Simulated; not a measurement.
# ScAgSe2: elastic constants

How stiff is the crystal, and how unevenly? Runs: reference run (LAPW); unstrained (LAPW); film at in-plane strain -0.02 (LAPW); film at in-plane strain -0.01 (LAPW); film at in-plane strain -0.005 (LAPW); film at in-plane strain +0.005 (LAPW); film at in-plane strain +0.01 (LAPW); film at in-plane strain +0.02 (LAPW). Companion runs by PAW are cited.

Program: an electronic-structure code. Level of theory: DFT PBEsol, all-electron LAPW, scalar-relativistic unless said. These are calculated values, not measurements.

### Step 1. The starting structure

Symmetry: P-3m1, No. 164, trigonal system. The conventional cell has a = 3.853 Å, b = 3.853 Å, c = 6.463 Å, α = 90.00°, β = 90.00°, γ = 120.00°. Sc (site symmetry -3m) has 6 Se at 2.70 Å as nearest neighbours. Around Ag (site symmetry -3m) lie 6 Se at 2.80 Å. Se (site symmetry 3m) is surrounded by 3 Sc at 2.70 Å and 3 Ag at 2.80 Å.

Coordinates:

```cif
data_structure
_symmetry_space_group_name_H-M 'P-3m1'
_symmetry_Int_Tables_number 164
_cell_length_a 3.8528
_cell_length_b 3.8528
_cell_length_c 6.4628
_cell_angle_alpha 90.000
_cell_angle_beta 90.000
_cell_angle_gamma 120.000
_cell_volume 83.08
loop_
_atom_site_label
_atom_site_type_symbol
_atom_site_symmetry_multiplicity
_atom_site_Wyckoff_symbol
_atom_site_fract_x
_atom_site_fract_y
_atom_site_fract_z
_atom_site_occupancy
Sc1 Sc 1 a 0.00000 0.00000 0.00000 1
Ag1 Ag 1 b 0.00000 0.00000 0.50000 1
Se1 Se 2 d 0.33333 0.66667 0.23754 1
```

Cartesian axes are those of the input's lattice vectors. The structure goes back to a database entry.

### Step 2. Reference run, fine mesh, LAPW

input.yaml

```yaml
crystal:
  lattice:
    - [3.85280222162, 0.0, 0.0]
    - [-1.92640111081, 3.33662459968, 0.0]
    - [0.0, 0.0, 6.46284005698]
  atoms:
    - { symbol: Sc, position: [0.0, 0.0, 0.0] }
    - { symbol: Ag, position: [0.0, 0.0, 0.5] }
    - { symbol: Se, position: [0.333333333333, 0.666666666667, 0.237540075087] }
    - { symbol: Se, position: [0.666666666667, 0.333333333333, 0.762459924913] }
kpoints:
  mp_grid: { grid: [8, 8, 4] }
scf:
  occupations: { method: fixed }
hamiltonian:
  xc: pbesol
  pseudopotentials: { kind: all_electron, lapw: { basis_error: 0.001 } }
output:
  forces: true
  stress: true
  eigenvalues: true
  eigenstates:
    nscf_kmesh: { grid: [12, 12, 6] }
    de_dk: true
    e_range: [-9, 10.40070142855]
checkpoint:
  write: ck
  write_wavefunctions: false
```

Command:

```
> dft run input.yaml --threads 1 --pin off --max-ram 3072MiB --backend cpu --events-out ev --progress --plain --runs-dir out
```

What it wrote (excerpt; [...] marks lines left out):

```text
[...]
Pseudopotentials: kind: all_electron
Pseudopotential: Sc, LAPW, valence charge 11, lapw/all_electron/scalar/gaussian/Sc, Koelling and Harmon's equation, gaussian nucleus
Pseudopotential: Ag, LAPW, valence charge 19, lapw/all_electron/scalar/gaussian/Ag, Koelling and Harmon's equation, gaussian nucleus
Pseudopotential: Se, LAPW, valence charge 24, lapw/all_electron/scalar/gaussian/Se, Koelling and Harmon's equation, gaussian nucleus
Functional definition: PBEsol
[...]
davidson cushion auto → on  (no smearing: the cushion is to keep the highest requested band from converging to the state above it; pin scf.eigensolver.cushion to override)
Crystal: 4 atoms, lattice volume = 83.082 Å³
Basis set: ecut = 234.57249392387288 eV, 701 PW (Γ), exchange–correlation at level 2
Bands: 47, of which v1, the nominal top of the filled ones, is band 39 counted from 1 (38 counted from 0)
Symmetry: 12 space group operations
Space group: P-3m1 (ITA 164), of the structure as read, at distance tolerance 4.4e-5 Å
k-points: 35 of 256
[...]
SCF iter   1: F=—  HF=-297525.971734 eV  |F-HF|=—  |Δ(HF+E_count)|=         —  Δρ=2.99e-2  dr2=2.22e0  ethr=2.85e-3  ⟨swp⟩=2.1  Hψ=10628  notcnv=0
[...]
the basis was enlarged: its passes take 188.2 KiB over the memory plan, 1 of 1 planned eigensolver slots
[...]
SCF iter  15: F=-297525.151730 eV  HF=-297525.151730 eV  |F-HF|=5.82e-11  |Δ(HF+E_count)|=  6.98e-10  Δρ=5.98e-8  dr2=5.08e-12  ethr=6.42e-12 (applied; sched 1.00e-12)  ⟨swp⟩=2.0  Hψ=5180  notcnv=0
[...]
NSCF: frozen V_eff on 100 k-points
SCF converged after 15 iterations
Free energy (F): -297525.151730 eV
[...]
E sigma→0 (E₀):  -297525.151730 eV
Fermi energy:    12.113805 eV
[...]
--- Forces (eV/Å), atoms counted from 1 ---
  atom   1  Sc     0.00000000    -0.00000000     0.00000000
  atom   2  Ag     0.00000000     0.00000000     0.00000000
  atom   3  Se     0.00000000     0.00000000    -0.00474511
  atom   4  Se    -0.00000000    -0.00000000     0.00474511
[...]
--- Stress (GPa, compression-positive) ---
        0.025961       0.000000       0.000000
        0.000000       0.025961      -0.000000
        0.000000      -0.000000      -0.025540
  P = ⅓ Tr σ = 0.0088 GPa (0.088 kbar)
--- Band table (eV; the first three rows and the last of 35) ---
[...]
--- Fermi surface from the table of eigenstates not read: on its mesh, or on one of the eight of every second point, the electrons fill whole bands (an insulator's do; a metal wants a denser output.eigenstates.nscf_kmesh) ---
```

Wall time 2.9 min (1 thread of Arm Neoverse N1, shared host); peak memory 0.48 GiB.

### Step 3. Reference run, band extrema, LAPW

input.yaml

```yaml
crystal:
  lattice:
    - [3.85280222162, 0.0, 0.0]
    - [-1.92640111081, 3.33662459968, 0.0]
    - [0.0, 0.0, 6.46284005698]
  atoms:
    - { symbol: Sc, position: [0.0, 0.0, 0.0] }
    - { symbol: Ag, position: [0.0, 0.0, 0.5] }
    - { symbol: Se, position: [0.333333333333, 0.666666666667, 0.237540075087] }
    - { symbol: Se, position: [0.666666666667, 0.333333333333, 0.762459924913] }
kpoints:
  mp_grid: { grid: [8, 8, 4] }
scf:
  occupations: { method: fixed }
hamiltonian:
  xc: pbesol
  pseudopotentials: { kind: all_electron, lapw: { basis_error: 0.001 } }
output:
  eigenstates:
    kpoints:
      - [0.0, -0.5, -0.5]
      - [0.003065963, -0.501532981, -0.5]
      - [0.006131925, -0.503065963, -0.5]
      - [0.01226385, -0.506131925, -0.5]
      - [0.0, -0.497344799, -0.5]
      - [0.0, -0.494689597, -0.5]
      - [0.0, -0.489379194, -0.5]
      - [0.0, -0.5, -0.494857035]
      - [0.0, -0.5, -0.489714071]
      - [0.0, -0.5, -0.479428141]
      - [0.002167963, -0.49920647, -0.5]
      - [0.004335926, -0.498412941, -0.5]
      - [0.008671852, -0.496825882, -0.5]
      - [0.002167963, -0.501083981, -0.496363375]
      - [0.004335926, -0.502167963, -0.49272675]
      - [0.008671852, -0.504335926, -0.485453499]
      - [0.0, -0.498122489, -0.496363375]
      - [0.0, -0.496244978, -0.49272675]
      - [0.0, -0.492489956, -0.485453499]
      - [0.001770134, -0.499352086, -0.497030708]
      - [0.003540269, -0.498704172, -0.494061416]
      - [0.007080537, -0.497408343, -0.488122832]
      - [0.0, 0.0, -0.5]
      - [0.003065963, -0.001532981, -0.5]
      - [0.006131925, -0.003065963, -0.5]
      - [0.01226385, -0.006131925, -0.5]
      - [0.0, 0.002655201, -0.5]
      - [0.0, 0.005310403, -0.5]
      - [0.0, 0.010620806, -0.5]
      - [0.0, 0.0, -0.494857035]
      - [0.0, 0.0, -0.489714071]
      - [0.0, 0.0, -0.479428141]
      - [0.002167963, 0.00079353, -0.5]
      - [0.004335926, 0.001587059, -0.5]
      - [0.008671852, 0.003174118, -0.5]
      - [0.002167963, -0.001083981, -0.496363375]
      - [0.004335926, -0.002167963, -0.49272675]
      - [0.008671852, -0.004335926, -0.485453499]
      - [0.0, 0.001877511, -0.496363375]
      - [0.0, 0.003755022, -0.49272675]
      - [0.0, 0.007510044, -0.485453499]
      - [0.001770134, 0.000647914, -0.497030708]
      - [0.003540269, 0.001295828, -0.494061416]
      - [0.007080537, 0.002591657, -0.488122832]
    de_dk: true
    e_range: [-3, 3.396296488341]
checkpoint:
  read: ck
  post_process_only: true
```

Command:

```
> dft run input.yaml --threads 1 --pin off --max-ram 3072MiB --backend cpu --events-out ev --progress --plain --runs-dir out
```

What it wrote (excerpt; [...] marks lines left out):

```text
[...]
[... 5 set-up lines as earlier in the session ...]
[...]
Crystal: 4 atoms, lattice volume = 83.082 Å³
Basis set: ecut = 234.57249392387288 eV, 701 PW (Γ), exchange–correlation at level 2
Bands: 47, of which v1, the nominal top of the filled ones, is band 39 counted from 1 (38 counted from 0)
[... 2 set-up lines as earlier in the session ...]
k-points: 35 of 256
[...]
Stability of the state it starts from, as read at its close in the unpolarized treatment: not read negative (Ritz values of 1 − χ₀K, real part plus size of imaginary part, from 0.95 to 0.98, by its mixing steps under the symmetry group of the SCF that read it)
[...]
NSCF: frozen V_eff on 35 k-points
the basis was enlarged: its passes take 188.2 KiB over the memory plan, 1 of 1 planned eigensolver slots
SCF 1: post-processed at a frozen density
NSCF: frozen V_eff on 44 k-points
post-processed at a frozen density (a non-self-consistent diagonalisation pass)
Frozen density: held to its close (this run's Kohn–Sham map moves it by 0.765 times the closing residual that it is held to, a close tighter than 2.5e-8 e/Å³ being held as that figure; up to 4 times is held)
Free energy (F): -297525.151730 eV
[...]
E sigma→0 (E₀):  -297525.151730 eV
Fermi energy:    12.113805 eV
[...]
--- Band table (eV; the first three rows and the last of 35) ---
[...]
```

It took 61 s on 1 thread of Arm Neoverse N1, shared host; peak memory 0.46 GiB.

### Step 4. Unstrained, LAPW

input.yaml

```yaml
crystal:
  lattice:
    - [3.85280222162, 0.0, 0.0]
    - [-1.92640111081, 3.33662459968, 0.0]
    - [0.0, 0.0, 6.46284005698]
  atoms:
    - { symbol: Sc, position: [0.0, 0.0, 0.0] }
    - { symbol: Ag, position: [0.0, 0.0, 0.5] }
    - { symbol: Se, position: [0.333333333333, 0.666666666667, 0.237540075087] }
    - { symbol: Se, position: [0.666666666667, 0.333333333333, 0.762459924913] }
kpoints:
  mp_grid: { grid: [8, 8, 4] }
scf:
  occupations: { method: fixed }
  convergence: { dr2_threshold: 1.0e-10 }
hamiltonian:
  xc: pbesol
  pseudopotentials: { kind: all_electron, lapw: { basis_error: 0.0005 } }
output:
  forces: true
  stress: true
  eigenstates:
    kpoints:
      - [0.0, 0.0, 0.0]
      - [0.5, -0.5, 0.5]
      - [0.0, 0.5, 0.5]
      - [0.5, 0.0, -0.5]
      - [0.0, 0.0, 0.5]
      - [-0.5, 0.0, 0.0]
      - [-0.5, 0.5, 0.0]
      - [0.0, -0.5, 0.0]
  eigenvalues: true
```

Command:

```
> dft run input.yaml --threads 1 --pin off --max-ram 3072MiB --backend cpu --events-out ev --progress --plain --runs-dir out
```

What it wrote (excerpt; [...] marks lines left out):

```text
[...]
[... 5 set-up lines as earlier in the session ...]
[...]
davidson cushion auto → on  (no smearing: the cushion is to keep the highest requested band from converging to the state above it; pin scf.eigensolver.cushion to override)
Crystal: 4 atoms, lattice volume = 83.082 Å³
Basis set: ecut = 254.3236760833187 eV, 749 PW (Γ), exchange–correlation at level 2
Bands: 47, of which v1, the nominal top of the filled ones, is band 39 counted from 1 (38 counted from 0)
[...]
the basis was enlarged: its passes take 241.8 KiB over the memory plan, 1 of 1 planned eigensolver slots
[...]
SCF iter  15: F=-297525.152160 eV  HF=-297525.152160 eV  |F-HF|=4.07e-10  |Δ(HF+E_count)|=    0.00e0  Δρ=5.87e-8  dr2=4.75e-12  ethr=6.42e-12 (applied; sched 1.00e-12)  ⟨swp⟩=2.0  Hψ=5180  notcnv=0
[...]
NSCF: frozen V_eff on 8 k-points
SCF converged after 15 iterations
Free energy (F): -297525.152160 eV
[...]
E sigma→0 (E₀):  -297525.152160 eV
Fermi energy:    12.113797 eV
[...]
--- Forces (eV/Å), atoms counted from 1 ---
  atom   1  Sc     0.00000000     0.00000000     0.00000000
  atom   2  Ag     0.00000000     0.00000000     0.00000000
  atom   3  Se    -0.00000000     0.00000000    -0.00485086
  atom   4  Se    -0.00000000     0.00000000     0.00485086
[...]
--- Stress (GPa, compression-positive) ---
        0.024522       0.000000       0.000000
        0.000000       0.024522      -0.000000
        0.000000      -0.000000      -0.026860
  P = ⅓ Tr σ = 0.0074 GPa (0.074 kbar)
--- Band table (eV; the first three rows and the last of 35) ---
[...]
```

It took 97 s on 1 thread of Arm Neoverse N1, shared host; peak memory 0.55 GiB.

### Step 5. Film at in-plane strain -0.02, LAPW

input.yaml, as its differences from that of step 4:

```diff
@@ -2,5 +2,5 @@
   lattice:
-    - [3.85280222162, 0.0, 0.0]
-    - [-1.92640111081, 3.33662459968, 0.0]
-    - [0.0, 0.0, 6.46284005698]
+    - [3.77574617719, 0.0, 0.0]
+    - [-1.88787308859, 3.26989210769, 0.0]
+    - [0.0, 0.0, 6.58425064888]
   atoms:
@@ -8,4 +8,4 @@
     - { symbol: Ag, position: [0.0, 0.0, 0.5] }
-    - { symbol: Se, position: [0.333333333333, 0.666666666667, 0.237540075087] }
-    - { symbol: Se, position: [0.666666666667, 0.333333333333, 0.762459924913] }
+    - { symbol: Se, position: [0.333333333333, 0.666666666667, 0.237146418263] }
+    - { symbol: Se, position: [0.666666666667, 0.333333333333, 0.762853581737] }
 kpoints:
```

Command:

```
> dft run input.yaml --threads 1 --pin off --max-ram 3072MiB --backend cpu --events-out ev --progress --plain --runs-dir out
```

What it wrote (excerpt; [...] marks lines left out):

```text
[...]
[... 1 set-up line as earlier in the session ...]
Pseudopotential: Sc, LAPW, valence charge 17, lapw/all_electron/scalar/gaussian/Sc, Koelling and Harmon's equation, gaussian nucleus
[... 3 set-up lines as earlier in the session ...]
[...]
davidson cushion auto → on  (no smearing: the cushion is to keep the highest requested band from converging to the state above it; pin scf.eigensolver.cushion to override)
Crystal: 4 atoms, lattice volume = 81.291 Å³
Basis set: ecut = 259.20052999620543 eV, 749 PW (Γ), exchange–correlation at level 2
Bands: 51, of which v1, the nominal top of the filled ones, is band 42 counted from 1 (41 counted from 0)
[...]
the basis was enlarged: its passes take 240.9 KiB over the memory plan, 1 of 1 planned eigensolver slots
[...]
SCF iter  15: F=-297525.126177 eV  HF=-297525.126177 eV  |F-HF|=1.75e-10  |Δ(HF+E_count)|=    0.00e0  Δρ=6.00e-8  dr2=5.92e-12  ethr=1.31e-11 (applied; sched 1.00e-12)  ⟨swp⟩=2.0  Hψ=5600  notcnv=0
[...]
NSCF: frozen V_eff on 8 k-points
SCF converged after 15 iterations
Free energy (F): -297525.126177 eV
[...]
E sigma→0 (E₀):  -297525.126177 eV
Fermi energy:    12.568281 eV
[...]
--- Forces (eV/Å), atoms counted from 1 ---
  atom   1  Sc    -0.00000000     0.00000000     0.00000000
  atom   2  Ag     0.00000000     0.00000000     0.00000000
  atom   3  Se     0.00000000    -0.00000000     0.00011175
  atom   4  Se    -0.00000000     0.00000000    -0.00011175
[...]
--- Stress (GPa, compression-positive) ---
        2.510712      -0.000000      -0.000000
       -0.000000       2.510712       0.000000
       -0.000000       0.000000      -0.006407
  P = ⅓ Tr σ = 1.6717 GPa (16.717 kbar)
--- Band table (eV; the first three rows and the last of 35) ---
[...]
```

Wall time 1.7 min (1 thread of Arm Neoverse N1, shared host); peak memory 0.56 GiB.

[end of part 1 of 2]
